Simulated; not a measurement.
# Pr3Mo: what a guessed cell relaxes into, part 4 of 4

Where does this trial cell of Pr3Mo go when cell and atoms are let free?

DFT PBE, scalar-relativistic, plane waves, PAW; 4f electrons in the core of a trivalent norm-conserving potential.

## (6) Changed: mp_grid.grid [5, 5, 5]

Contents of input.yaml:

```yaml
crystal:
  lattice:
    - [4.85525422, 0.0, 0.0]
    - [0.0, 4.85525422, 0.0]
    - [0.0, 0.0, 4.8538937744]
  atoms:
    - { symbol: Pr, position: [0.0, 0.0, 0.0] }
    - { symbol: Pr, position: [0.5, 0.0, 0.5] }
    - { symbol: Pr, position: [0.0, 0.5, 0.5] }
    - { symbol: Mo, position: [0.5, 0.5, 0.0] }
basis:
  ecutwfc: 660
kpoints:
  mp_grid: { grid: [5, 5, 5] }
hamiltonian:
  xc: pbe
  pseudopotentials:
    kind: paw
    paw: { Pr: "pseudopotentials/pbe/nc/lanthanide_3plus/Pr.nc.paw" }
scf:
  occupations: { method: gaussian, width: 0.1 }
output:
  forces: true
  eigenvalues: true
  stress: true
```

The run is started by

```console
$ dft run input.yaml --threads 1 --pin off --max-ram 2560MiB --backend cpu --events-out ev --progress --plain --runs-dir out
```

Log, shortened:

```text
Warning: RAYON_NUM_THREADS=1 ignored (pool sized by the plan → 1); use --threads N
Pr: read from a norm-conserving record beside PAW files; such a site has no one-centre terms, and under a hybrid no exact exchange with its core (scaled_semilocal), whatever hamiltonian.pseudopotentials.frozen_core_exchange says
[...]
Pseudopotentials: kind: paw
Pseudopotential: Pr, nc, valence charge 11, recommended cutoff 653.07327 eV (normal), <dir>
[...]
--- Forces (eV/Å), atoms counted from 1 ---
  atom   1  Pr    -0.00000000     0.00000000     0.00000000
  atom   2  Pr    -0.00000000     0.00000000     0.00000000
  atom   3  Pr     0.00000000     0.00000000     0.00000000
  atom   4  Mo     0.00000000     0.00000000     0.00000000
[...]
--- Stress (GPa, compression-positive) ---
       -0.247127       0.000000       0.000000
        0.000000      -0.247127       0.000000
        0.000000       0.000000      -0.245831
  P = ⅓ Tr σ = -0.2467 GPa (-2.467 kbar)
--- Band table (eV; the first three rows and the last of 18) ---
[...]
```

It took 21 s on 1 thread of AMD EPYC (Zen 3), shared host; peak memory 0.44 GiB.

| run | ending | energy change | pressure (GPa) | gap (eV) | force (eV/Å) | cycles | time |
| --- | --- | --- | --- | --- | --- | --- | --- |
| step 5 | converged | 0 | 0.0 | 0.00 | 0.00 | - | 12 min |
| variant | converged | +0.8 meV/atom | -0.2 | 0.00 | 0.00 | 12 | 21 s |

Changing the k-point mesh moves the energy by +0.8 meV/atom. Sampling errors of the energy have no fixed sign.

## (7) What came out

The summary covers parts 1 to 4. Changes of volume or cell count from the first structure of part 1.

| quantity | value |
| --- | --- |
| symmetry at the end (tolerance 0.05 Å) | space group Pm-3m (No. 221) |
| conventional cell | a = 4.855 Å, b = 4.855 Å, c = 4.855 Å, α = 90.00°, β = 90.00°, γ = 90.00° |
| volume | 28.61 Å³/atom |
| energy over the elements | +0.55 eV/atom |
| gap on the mesh | none (metal) |

In words: The symmetry goes from space group P4/mmm (No. 123) to space group Pm-3m (No. 221) (read at 0.05 Å; 0.001 Å gives P4/mmm (No. 123)), and the volume per atom shrinks by 18.3 % from the first guess. With a positive formation energy it can't be a ground state. No finished test with a distortion of lower symmetry is shown, so the end may be a saddle point. Spin-orbit coupling is left out for Pr. The lanthanide's 4f electrons sit in the core of its potential, so it is trivalent by construction and shows no f bands or moments. Other magnetic orders were not searched.

